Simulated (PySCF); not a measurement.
**Solver options tried on SeN⁻ (triplet)**

Aim: find out which solver settings change the answer for SeN⁻ (triplet).

Computed with PySCF 2.14.0. Level: method and basis as typed in the scripts.

4 further runs of the same task are left out: 4 that didn't finish.

## 1. Starting geometry

SeN⁻ (triplet): 2 atoms, charge -1, spin multiplicity 3.

Bond lengths: Se1–N2 1.870 Å.

## 2. The run that the others are compared with

input.py reads:

```python
from pyscf import gto, dft

mol = gto.M(
    atom='Se 0 0 0; N 0 0 1.87',
    basis='cc-pvdz-dk',
    charge=-1,
    spin=2,
    symmetry=True,
    verbose=4,
)
mf = dft.UKS(mol, xc='pbe')
mf = mf.sfx2c1e()
mf = mf.density_fit(auxbasis='def2-universal-jkfit')
mf.kernel()
mf.analyze()
print('orbital energies (hartree):', [e[max(0, n-3):n+3].round(4) for e, n in zip(mf.mo_energy, mol.nelec)])
```

Launch:

```bash
$ OMP_NUM_THREADS=1 python input.py
```

The log of this run is left out.

It gives: E(SCF) = -2484.127733 Eh, 10 cycles, ⟨S²⟩ = 2.005.

The bond length is a typed value, not an optimised one. The dipole of an ion depends on the origin. The triplet is typed in the script; nothing here shows that it is the ground state.

## 3. Convergence threshold 1e-07 hartree

Run 1 changes convergence threshold: default → 1e-07 hartree.

input.py: that of step 2 with these lines changed.

```diff
@@ -13,2 +13,3 @@
 mf = mf.density_fit(auxbasis='def2-universal-jkfit')
+mf.conv_tol = 1e-07
 mf.kernel()
```

Launch:

```bash
$ OMP_NUM_THREADS=1 python input.py
```

The program printed:

```text
[lines on the frontier levels of each cycle are left out]
PySCF version 2.14.0

[INPUT] verbose = 4
[INPUT] num. atoms = 2
[INPUT] num. electrons = 42
[INPUT] charge = -1
[INPUT] spin (= nelec alpha-beta = 2S) = 2
[INPUT] symmetry True subgroup None
[INPUT] Mole.unit = angstrom
[INPUT] Symbol           X                Y                Z      unit          X                Y                Z       unit  Magmom
[INPUT]  1 Se     0.000000000000   0.000000000000   0.000000000000 AA    0.000000000000   0.000000000000   0.000000000000 Bohr   0.0
[INPUT]  2 N      0.000000000000   0.000000000000   1.870000000000 AA    0.000000000000   0.000000000000   3.533787852937 Bohr   0.0

nuclear repulsion = 67.3498268443636
point group symmetry = Coov
symmetry origin: [0.         0.         0.60332963]
symmetry axis x: [1. 0. 0.]
symmetry axis y: [0. 1. 0.]
symmetry axis z: [0. 0. 1.]
num. orbitals of irrep A1 = 17
num. orbitals of irrep E1x = 9
num. orbitals of irrep E1y = 9
num. orbitals of irrep E2x = 3
num. orbitals of irrep E2y = 3
number of shells = 11
number of NR pGTOs = 103
number of NR cGTOs = 41
basis = cc-pvdz-dk
ecp = {}

******** <class 'pyscf.df.df_jk.DFsfX2C1eSymAdaptedUKS'> ********
method = DFsfX2C1eSymAdaptedUKS
initial guess = minao
damping factor = 0
level_shift factor = 0
DIIS = <class 'pyscf.scf.diis.CDIIS'>
diis_start_cycle = 1
diis_space = 8
diis_damp = 0
SCF conv_tol = 1e-07
SCF conv_tol_grad = None
SCF max_cycles = 50
direct_scf = False
number electrons alpha = 22  beta = 20
XC library pyscf.dft.libxc version 7.0.0
    S. Lehtola, C. Steigemann, M. J.T. Oliveira, and M. A.L. Marques.,  SoftwareX 7, 1–5 (2018)
XC functionals = pbe
    J. P. Perdew, K. Burke, and M. Ernzerhof.,  Phys. Rev. Lett. 77, 3865 (1996)
    J. P. Perdew, K. Burke, and M. Ernzerhof.,  Phys. Rev. Lett. 78, 1396 (1997)
    J. P. Perdew, K. Burke, and M. Ernzerhof.,  Phys. Rev. Lett. 77, 3865 (1996)
    J. P. Perdew, K. Burke, and M. Ernzerhof.,  Phys. Rev. Lett. 78, 1396 (1997)
radial grids:
    Treutler-Ahlrichs [JCP 102, 346 (1995); DOI:10.1063/1.469408] (M4) radial grids

becke partition: Becke, JCP 88, 2547 (1988); DOI:10.1063/1.454033
pruning grids: <function nwchem_prune>
grids dens level: 3
symmetrized grids: True
atomic radii adjust function: <function treutler_atomic_radii_adjust>
small_rho_cutoff = 0

******** <class 'pyscf.x2c.sfx2c1e.SpinFreeX2CHelper'> ********
approx = 1e
xuncontract = 1
Freeze 0 electrons in irreps []
    42 free electrons in irreps A1 E1x E1y E2x E2y
Set gradient conv threshold to 0.000316228
tot grids = 34328
init E= -2484.02543890461

cycle= 1 E= -2484.07779153813  delta_E= -0.0524  |g|= 0.259  |ddm|= 1.17
cycle= 2 E= -2483.82213862725  delta_E= 0.256  |g|= 0.667  |ddm|= 0.914
cycle= 3 E= -2484.11984384968  delta_E= -0.298  |g|= 0.111  |ddm|= 0.721
cycle= 4 E= -2484.12635298674  delta_E= -0.00651  |g|= 0.0495  |ddm|= 0.165
cycle= 5 E= -2484.12760412869  delta_E= -0.00125  |g|= 0.0139  |ddm|= 0.0378
cycle= 6 E= -2484.12772095031  delta_E= -0.000117  |g|= 0.00441  |ddm|= 0.0102
cycle= 7 E= -2484.12773223848  delta_E= -1.13e-05  |g|= 0.000653  |ddm|= 0.00383
cycle= 8 E= -2484.12773254015  delta_E= -3.02e-07  |g|= 7.41e-05  |ddm|= 0.000696
cycle= 9 E= -2484.12773254487  delta_E= -4.71e-09  |g|= 3.39e-05  |ddm|= 0.000145
Extra cycle  E= -2484.12773253285  delta_E= 1.2e-08  |g|= 0.000146  |ddm|= 0.000148
converged SCF energy = -2484.12773253285  <S^2> = 2.0051191  2S+1 = 3.0034108
**** SCF Summaries ****
Total Energy =                       -2484.127732532853770
Nuclear Repulsion Energy =              67.349826844363633
One-electron Energy =                -3599.355203624805654
Two-electron Energy =                 1047.877644247588478
Two-electron Coulomb Energy =         1143.182559041398235
DFT Exchange-Correlation Energy =      -95.304914793809829
TODO: total wave-function symmetry for Coov
alpha occupancy for each irrep:     A1  E1x  E1y  E2x  E2y
                                    11    5    5    0    0
beta  occupancy for each irrep:     A1  E1x  E1y  E2x  E2y
                                    11    4    4    0    0
**** MO energy ****
alpha MO #1 (A1 #1), energy= -458.741586865308 occ= 1
alpha MO #2 (A1 #2), energy= -58.7351679514282 occ= 1
alpha MO #3 (A1 #3), energy= -51.6413866139154 occ= 1
alpha MO #4 (E1x #1), energy= -51.6397884870367 occ= 1
alpha MO #5 (E1y #1), energy= -51.6397884870367 occ= 1
alpha MO #6 (A1 #4), energy= -13.7673511871486 occ= 1
alpha MO #7 (A1 #5), energy= -7.53130766355845 occ= 1
alpha MO #8 (A1 #6), energy= -5.31481752941615 occ= 1
alpha MO #9 (E1x #2), energy= -5.30770696420535 occ= 1
alpha MO #10 (E1y #2), energy= -5.30770696420535 occ= 1
alpha MO #11 (A1 #7), energy= -1.64435267843445 occ= 1
alpha MO #12 (E1x #3), energy= -1.64196203884032 occ= 1
alpha MO #13 (E1y #3), energy= -1.64196203884032 occ= 1
alpha MO #14 (E2x #1), energy= -1.63664825659453 occ= 1
alpha MO #15 (E2y #1), energy= -1.63664825659453 occ= 1
alpha MO #16 (A1 #8), energy= -0.465767853390566 occ= 1
alpha MO #17 (A1 #9), energy= -0.287025373107603 occ= 1
alpha MO #18 (A1 #10), energy= -0.0280231300990215 occ= 1
alpha MO #19 (E1x #4), energy= -0.0148284051000784 occ= 1
alpha MO #20 (E1y #4), energy= -0.0148284051000784 occ= 1
alpha MO #21 (E1x #5), energy= 0.0923275940286516 occ= 1
alpha MO #22 (E1y #5), energy= 0.0923275940286516 occ= 1
alpha MO #23 (A1 #11), energy= 0.233363440459263 occ= 0
alpha MO #24 (A1 #12), energy= 0.565997769754971 occ= 0
alpha MO #25 (A1 #13), energy= 0.639478577241379 occ= 0
alpha MO #26 (E1x #6), energy= 0.657876707733914 occ= 0
alpha MO #27 (E1y #6), energy= 0.657876707733914 occ= 0
alpha MO #28 (E2x #2), energy= 0.753290696235671 occ= 0
alpha MO #29 (E2y #2), energy= 0.753290696235671 occ= 0
alpha MO #30 (E1x #7), energy= 0.758861975319241 occ= 0
alpha MO #31 (E1y #7), energy= 0.758861975319241 occ= 0
alpha MO #32 (A1 #14), energy= 0.884766309850658 occ= 0
alpha MO #33 (E1x #8), energy= 0.979608606335759 occ= 0
alpha MO #34 (E1y #8), energy= 0.979608606335759 occ= 0
alpha MO #35 (A1 #15), energy= 1.07568633334052 occ= 0
alpha MO #36 (A1 #16), energy= 1.39653639796707 occ= 0
alpha MO #37 (E2x #3), energy= 1.93277458176547 occ= 0
alpha MO #38 (E2y #3), energy= 1.93277458176547 occ= 0
alpha MO #39 (E1x #9), energy= 2.03688403976469 occ= 0
alpha MO #40 (E1y #9), energy= 2.03688403976469 occ= 0
alpha MO #41 (A1 #17), energy= 2.39493908019864 occ= 0
beta  MO #1 (A1 #1), energy= -458.740861761347 occ= 1
beta  MO #2 (A1 #2), energy= -58.7346986503332 occ= 1
beta  MO #3 (A1 #3), energy= -51.6411334848521 occ= 1
beta  MO #4 (E1x #1), energy= -51.6387891644152 occ= 1
beta  MO #5 (E1y #1), energy= -51.6387891644152 occ= 1
beta  MO #6 (A1 #4), energy= -13.7406769699776 occ= 1
beta  MO #7 (A1 #5), energy= -7.53021099258537 occ= 1
beta  MO #8 (A1 #6), energy= -5.31443063302938 occ= 1
beta  MO #9 (E1x #2), energy= -5.30608066449945 occ= 1
beta  MO #10 (E1y #2), energy= -5.30608066449945 occ= 1
beta  MO #11 (A1 #7), energy= -1.64360643331633 occ= 1
beta  MO #12 (E1x #3), energy= -1.6407345761947 occ= 1
beta  MO #13 (E1y #3), energy= -1.6407345761947 occ= 1
beta  MO #14 (E2x #1), energy= -1.63417827252686 occ= 1
beta  MO #15 (E2y #1), energy= -1.63417827252686 occ= 1
beta  MO #16 (A1 #8), energy= -0.423384535716729 occ= 1
beta  MO #17 (A1 #9), energy= -0.244446565367987 occ= 1
beta  MO #18 (A1 #10), energy= -0.00333829146352249 occ= 1
beta  MO #19 (E1x #4), energy= 0.0266672658394618 occ= 1
beta  MO #20 (E1y #4), energy= 0.0266672658394618 occ= 1
beta  MO #21 (E1x #5), energy= 0.160218290912369 occ= 0
beta  MO #22 (E1y #5), energy= 0.160218290912369 occ= 0
beta  MO #23 (A1 #11), energy= 0.254794833310032 occ= 0
beta  MO #24 (A1 #12), energy= 0.576583443630481 occ= 0
beta  MO #25 (A1 #13), energy= 0.647103616128397 occ= 0
beta  MO #26 (E1x #6), energy= 0.668883820275751 occ= 0
beta  MO #27 (E1y #6), energy= 0.668883820275751 occ= 0
beta  MO #28 (E2x #2), energy= 0.774057010316822 occ= 0
beta  MO #29 (E2y #2), energy= 0.774057010316822 occ= 0
beta  MO #30 (E1x #7), energy= 0.781144397321918 occ= 0
beta  MO #31 (E1y #7), energy= 0.781144397321918 occ= 0
beta  MO #32 (A1 #14), energy= 0.912937995375001 occ= 0
beta  MO #33 (E1x #8), energy= 1.04362573669214 occ= 0
beta  MO #34 (E1y #8), energy= 1.04362573669214 occ= 0
beta  MO #35 (A1 #15), energy= 1.09342014626916 occ= 0
beta  MO #36 (A1 #16), energy= 1.44699728362331 occ= 0
beta  MO #37 (E2x #3), energy= 2.03945506598983 occ= 0
beta  MO #38 (E2y #3), energy= 2.03945506598983 occ= 0
beta  MO #39 (E1x #9), energy= 2.09516647423962 occ= 0
beta  MO #40 (E1y #9), energy= 2.09516647423962 occ= 0
beta  MO #41 (A1 #17), energy= 2.44280131607864 occ= 0
 ** Mulliken pop alpha/beta on meta-lowdin orthogonal AOs **
 ** Mulliken pop       alpha | beta **
pop of  0 Se 1s        1.00000 | 1.00000
pop of  0 Se 2s        1.00000 | 1.00000
pop of  0 Se 3s        0.99997 | 0.99997
pop of  0 Se 4s        0.95156 | 0.95047
pop of  0 Se 5s        0.00341 | 0.00327
pop of  0 Se 2px       1.00000 | 1.00000
pop of  0 Se 2py       1.00000 | 1.00000
pop of  0 Se 2pz       1.00000 | 1.00000
pop of  0 Se 3px       0.99998 | 0.99998
pop of  0 Se 3py       0.99998 | 0.99998
pop of  0 Se 3pz       0.99997 | 0.99997
pop of  0 Se 4px       0.99725 | 0.75648
pop of  0 Se 4py       0.99725 | 0.75648
pop of  0 Se 4pz       0.49007 | 0.53801
pop of  0 Se 5px       0.00162 | 0.00092
pop of  0 Se 5py       0.00162 | 0.00092
pop of  0 Se 5pz       0.00291 | 0.00282
pop of  0 Se 3dxy      0.99981 | 0.99984
pop of  0 Se 3dyz      0.99980 | 0.99981
pop of  0 Se 3dz^2     0.99976 | 0.99977
pop of  0 Se 3dxz      0.99980 | 0.99981
pop of  0 Se 3dx2-y2    0.99981 | 0.99984
pop of  0 Se 4dxy      0.00019 | 0.00016
pop of  0 Se 4dyz      0.00507 | 0.00160
pop of  0 Se 4dz^2     0.00189 | 0.00231
pop of  0 Se 4dxz      0.00507 | 0.00160
pop of  0 Se 4dx2-y2    0.00019 | 0.00016
pop of  1 N 1s        0.99995 | 0.99996
pop of  1 N 2s        0.94773 | 0.93654
pop of  1 N 3s        0.00340 | 0.00432
pop of  1 N 2px       0.98861 | 0.23959
pop of  1 N 2py       0.98861 | 0.23959
pop of  1 N 2pz       0.59762 | 0.56017
pop of  1 N 3px       0.00717 | 0.00123
pop of  1 N 3py       0.00717 | 0.00123
pop of  1 N 3pz       0.00064 | 0.00110
pop of  1 N 3dxy      0.00000 | 0.00000
pop of  1 N 3dyz      0.00049 | 0.00039
pop of  1 N 3dz^2     0.00110 | 0.00130
pop of  1 N 3dxz      0.00049 | 0.00039
pop of  1 N 3dx2-y2    0.00000 | 0.00000
In total            22.00000 | 20.00000
 ** Mulliken atomic charges   ( Nelec_alpha | Nelec_beta ) **
charge of  0Se =     -0.47117  (    17.45700     17.01417 )
charge of  1N =     -0.52883  (     4.54300      2.98583 )
Dipole moment(X, Y, Z, Debye): -0.00000, -0.00000, -3.90765
orbital energies (hartree): [array([-0.0148,  0.0923,  0.0923,  0.2334,  0.566 ,  0.6395]), array([-0.0033,  0.0267,  0.0267,  0.1602,  0.1602,  0.2548])]
```

Wall time 2.1 s (1 thread of Intel Xeon 6975P-C, shared host).

This run: E(SCF) = -2484.127733 Eh (no change), 9 cycles, ⟨S²⟩ = 2.005.

## 4. DIIS space 2

Run 2 changes DIIS space: default → 2.

input.py: that of step 2 with these lines changed.

```diff
@@ -13,2 +13,3 @@
 mf = mf.density_fit(auxbasis='def2-universal-jkfit')
+mf.diis_space = 2
 mf.kernel()
```

Launch:

```bash
$ OMP_NUM_THREADS=1 python input.py
```

The program printed:

```text
[lines on the frontier levels of each cycle are left out]
[... 37 set-up lines left out, the same as in an earlier log ...]
diis_space = 2
[... 1 set-up line left out, the same as in an earlier log ...]
SCF conv_tol = 1e-09
[... 26 set-up lines left out, the same as in an earlier log ...]
Set gradient conv threshold to 3.16228e-05
[... 1 set-up line left out, the same as in an earlier log ...]
init E= -2484.02543890461

cycle= 1 E= -2484.07779153813  delta_E= -0.0524  |g|= 0.259  |ddm|= 1.17
cycle= 2 E= -2483.82213862725  delta_E= 0.256  |g|= 0.667  |ddm|= 0.914
cycle= 3 E= -2484.11984384968  delta_E= -0.298  |g|= 0.111  |ddm|= 0.721
cycle= 4 E= -2484.12376899675  delta_E= -0.00393  |g|= 0.0845  |ddm|= 0.22
cycle= 5 E= -2484.1256760164  delta_E= -0.00191  |g|= 0.0581  |ddm|= 0.101
cycle= 6 E= -2484.08854228939  delta_E= 0.0371  |g|= 0.26  |ddm|= 0.249
cycle= 7 E= -2484.12766097819  delta_E= -0.0391  |g|= 0.0111  |ddm|= 0.201
cycle= 8 E= -2484.12765398301  delta_E= 7e-06  |g|= 0.0116  |ddm|= 0.0234
cycle= 9 E= -2484.1277276444  delta_E= -7.37e-05  |g|= 0.00287  |ddm|= 0.0125
cycle= 10 E= -2484.12769242683  delta_E= 3.52e-05  |g|= 0.00825  |ddm|= 0.00915
cycle= 11 E= -2484.12773251689  delta_E= -4.01e-05  |g|= 0.000223  |ddm|= 0.00677
cycle= 12 E= -2484.12773251023  delta_E= 6.67e-09  |g|= 0.000248  |ddm|= 0.000457
cycle= 13 E= -2484.12773254505  delta_E= -3.48e-08  |g|= 2.91e-05  |ddm|= 0.00025
cycle= 14 E= -2484.12773254301  delta_E= 2.04e-09  |g|= 6.6e-05  |ddm|= 8.15e-05
cycle= 15 E= -2484.1277325456  delta_E= -2.6e-09  |g|= 3.87e-06  |ddm|= 5.56e-05
cycle= 16 E= -2484.12773254559  delta_E= 9.09e-12  |g|= 6.23e-06  |ddm|= 9.79e-06
Extra cycle  E= -2484.12773254529  delta_E= 3.08e-10  |g|= 2.33e-05  |ddm|= 2.41e-05
converged SCF energy = -2484.12773254529  <S^2> = 2.0051202  2S+1 = 3.0034115
**** SCF Summaries ****
Total Energy =                       -2484.127732545285653
Nuclear Repulsion Energy =              67.349826844363633
One-electron Energy =                -3599.354064793764337
Two-electron Energy =                 1047.876505404114823
Two-electron Coulomb Energy =         1143.181444614021757
DFT Exchange-Correlation Energy =      -95.304939209906991
TODO: total wave-function symmetry for Coov
alpha occupancy for each irrep:     A1  E1x  E1y  E2x  E2y
                                    11    5    5    0    0
beta  occupancy for each irrep:     A1  E1x  E1y  E2x  E2y
                                    11    4    4    0    0
**** MO energy ****
alpha MO #1 (A1 #1), energy= -458.741572678892 occ= 1
alpha MO #2 (A1 #2), energy= -58.7351545904679 occ= 1
alpha MO #3 (A1 #3), energy= -51.6413731497094 occ= 1
alpha MO #4 (E1x #1), energy= -51.6397749891707 occ= 1
alpha MO #5 (E1y #1), energy= -51.6397749891707 occ= 1
alpha MO #6 (A1 #4), energy= -13.7673908601498 occ= 1
alpha MO #7 (A1 #5), energy= -7.53129538297411 occ= 1
alpha MO #8 (A1 #6), energy= -5.31480551203568 occ= 1
alpha MO #9 (E1x #2), energy= -5.30769458757611 occ= 1
alpha MO #10 (E1y #2), energy= -5.30769458757611 occ= 1
alpha MO #11 (A1 #7), energy= -1.64434078966778 occ= 1
alpha MO #12 (E1x #3), energy= -1.6419500062664 occ= 1
alpha MO #13 (E1y #3), energy= -1.6419500062664 occ= 1
alpha MO #14 (E2x #1), energy= -1.63663592934013 occ= 1
alpha MO #15 (E2y #1), energy= -1.63663592934013 occ= 1
alpha MO #16 (A1 #8), energy= -0.465780806744932 occ= 1
alpha MO #17 (A1 #9), energy= -0.28702634717521 occ= 1
alpha MO #18 (A1 #10), energy= -0.0280333738755858 occ= 1
alpha MO #19 (E1x #4), energy= -0.0148371725131193 occ= 1
alpha MO #20 (E1y #4), energy= -0.0148371725131193 occ= 1
alpha MO #21 (E1x #5), energy= 0.0923218720761811 occ= 1
alpha MO #22 (E1y #5), energy= 0.0923218720761811 occ= 1
alpha MO #23 (A1 #11), energy= 0.233358950709583 occ= 0
alpha MO #24 (A1 #12), energy= 0.566002708047584 occ= 0
alpha MO #25 (A1 #13), energy= 0.63948138276581 occ= 0
alpha MO #26 (E1x #6), energy= 0.657882522481712 occ= 0
alpha MO #27 (E1y #6), energy= 0.657882522481712 occ= 0
alpha MO #28 (E2x #2), energy= 0.753298448403906 occ= 0
alpha MO #29 (E2y #2), energy= 0.753298448403906 occ= 0
alpha MO #30 (E1x #7), energy= 0.758863057217974 occ= 0
alpha MO #31 (E1y #7), energy= 0.758863057217974 occ= 0
alpha MO #32 (A1 #14), energy= 0.884756326614384 occ= 0
alpha MO #33 (E1x #8), energy= 0.979594596989819 occ= 0
alpha MO #34 (E1y #8), energy= 0.979594596989819 occ= 0
alpha MO #35 (A1 #15), energy= 1.07567918304578 occ= 0
alpha MO #36 (A1 #16), energy= 1.39652230591358 occ= 0
alpha MO #37 (E2x #3), energy= 1.9327532537907 occ= 0
alpha MO #38 (E2y #3), energy= 1.9327532537907 occ= 0
alpha MO #39 (E1x #9), energy= 2.03686427024143 occ= 0
alpha MO #40 (E1y #9), energy= 2.03686427024143 occ= 0
alpha MO #41 (A1 #17), energy= 2.39492184502921 occ= 0
beta  MO #1 (A1 #1), energy= -458.740847652194 occ= 1
beta  MO #2 (A1 #2), energy= -58.7346853266624 occ= 1
beta  MO #3 (A1 #3), energy= -51.6411200837979 occ= 1
beta  MO #4 (E1x #1), energy= -51.6387757404108 occ= 1
beta  MO #5 (E1y #1), energy= -51.6387757404108 occ= 1
beta  MO #6 (A1 #4), energy= -13.7407160716168 occ= 1
beta  MO #7 (A1 #5), energy= -7.53019881904495 occ= 1
beta  MO #8 (A1 #6), energy= -5.31441875381564 occ= 1
beta  MO #9 (E1x #2), energy= -5.30606839776643 occ= 1
beta  MO #10 (E1y #2), energy= -5.30606839776643 occ= 1
beta  MO #11 (A1 #7), energy= -1.64359473712438 occ= 1
beta  MO #12 (E1x #3), energy= -1.64072272178313 occ= 1
beta  MO #13 (E1y #3), energy= -1.64072272178313 occ= 1
beta  MO #14 (E2x #1), energy= -1.63416608849663 occ= 1
beta  MO #15 (E2y #1), energy= -1.63416608849663 occ= 1
beta  MO #16 (A1 #8), energy= -0.42339182921024 occ= 1
beta  MO #17 (A1 #9), energy= -0.244450629898686 occ= 1
beta  MO #18 (A1 #10), energy= -0.0033473906892727 occ= 1
beta  MO #19 (E1x #4), energy= 0.0266666846268535 occ= 1
beta  MO #20 (E1y #4), energy= 0.0266666846268535 occ= 1
beta  MO #21 (E1x #5), energy= 0.160206433187831 occ= 0
beta  MO #22 (E1y #5), energy= 0.160206433187831 occ= 0
beta  MO #23 (A1 #11), energy= 0.254789886184218 occ= 0
beta  MO #24 (A1 #12), energy= 0.576587373896293 occ= 0
beta  MO #25 (A1 #13), energy= 0.647105887234444 occ= 0
beta  MO #26 (E1x #6), energy= 0.668888694470727 occ= 0
beta  MO #27 (E1y #6), energy= 0.668888694470727 occ= 0
beta  MO #28 (E2x #2), energy= 0.774063383374435 occ= 0
beta  MO #29 (E2y #2), energy= 0.774063383374435 occ= 0
beta  MO #30 (E1x #7), energy= 0.781145594821754 occ= 0
beta  MO #31 (E1y #7), energy= 0.781145594821754 occ= 0
beta  MO #32 (A1 #14), energy= 0.912929063349217 occ= 0
beta  MO #33 (E1x #8), energy= 1.04361146721064 occ= 0
beta  MO #34 (E1y #8), energy= 1.04361146721064 occ= 0
beta  MO #35 (A1 #15), energy= 1.09341295105685 occ= 0
beta  MO #36 (A1 #16), energy= 1.4469849423894 occ= 0
beta  MO #37 (E2x #3), energy= 2.03943638024405 occ= 0
beta  MO #38 (E2y #3), energy= 2.03943638024405 occ= 0
beta  MO #39 (E1x #9), energy= 2.09514931822793 occ= 0
beta  MO #40 (E1y #9), energy= 2.09514931822793 occ= 0
beta  MO #41 (A1 #17), energy= 2.44278607685404 occ= 0
 ** Mulliken pop alpha/beta on meta-lowdin orthogonal AOs **
 ** Mulliken pop       alpha | beta **
pop of  0 Se 1s        1.00000 | 1.00000
pop of  0 Se 2s        1.00000 | 1.00000
pop of  0 Se 3s        0.99997 | 0.99997
pop of  0 Se 4s        0.95156 | 0.95047
pop of  0 Se 5s        0.00341 | 0.00327
pop of  0 Se 2px       1.00000 | 1.00000
pop of  0 Se 2py       1.00000 | 1.00000
pop of  0 Se 2pz       1.00000 | 1.00000
pop of  0 Se 3px       0.99998 | 0.99998
pop of  0 Se 3py       0.99998 | 0.99998
pop of  0 Se 3pz       0.99997 | 0.99997
pop of  0 Se 4px       0.99725 | 0.75642
pop of  0 Se 4py       0.99725 | 0.75642
pop of  0 Se 4pz       0.49003 | 0.53797
pop of  0 Se 5px       0.00163 | 0.00092
pop of  0 Se 5py       0.00163 | 0.00092
pop of  0 Se 5pz       0.00291 | 0.00282
pop of  0 Se 3dxy      0.99981 | 0.99984
pop of  0 Se 3dyz      0.99980 | 0.99981
pop of  0 Se 3dz^2     0.99976 | 0.99977
pop of  0 Se 3dxz      0.99980 | 0.99981
pop of  0 Se 3dx2-y2    0.99981 | 0.99984
pop of  0 Se 4dxy      0.00019 | 0.00016
pop of  0 Se 4dyz      0.00507 | 0.00160
pop of  0 Se 4dz^2     0.00189 | 0.00231
pop of  0 Se 4dxz      0.00507 | 0.00160
pop of  0 Se 4dx2-y2    0.00019 | 0.00016
pop of  1 N 1s        0.99995 | 0.99996
pop of  1 N 2s        0.94773 | 0.93654
pop of  1 N 3s        0.00340 | 0.00432
pop of  1 N 2px       0.98862 | 0.23966
pop of  1 N 2py       0.98862 | 0.23966
pop of  1 N 2pz       0.59767 | 0.56021
pop of  1 N 3px       0.00717 | 0.00123
pop of  1 N 3py       0.00717 | 0.00123
pop of  1 N 3pz       0.00064 | 0.00110
pop of  1 N 3dxy      0.00000 | 0.00000
pop of  1 N 3dyz      0.00049 | 0.00039
pop of  1 N 3dz^2     0.00110 | 0.00130
pop of  1 N 3dxz      0.00049 | 0.00039
pop of  1 N 3dx2-y2    0.00000 | 0.00000
In total            22.00000 | 20.00000
 ** Mulliken atomic charges   ( Nelec_alpha | Nelec_beta ) **
charge of  0Se =     -0.47096  (    17.45696     17.01400 )
charge of  1N =     -0.52904  (     4.54304      2.98600 )
Dipole moment(X, Y, Z, Debye): -0.00000, -0.00000, -3.90981
orbital energies (hartree): [array([-0.0148,  0.0923,  0.0923,  0.2334,  0.566 ,  0.6395]), array([-0.0033,  0.0267,  0.0267,  0.1602,  0.1602,  0.2548])]
```

Run time: 3 s. Hardware: 1 thread of Intel Xeon 6975P-C, shared host.

This run: E(SCF) = -2484.127733 Eh (no change), 16 cycles, ⟨S²⟩ = 2.005.

(Part 1 of 4 ends here.)
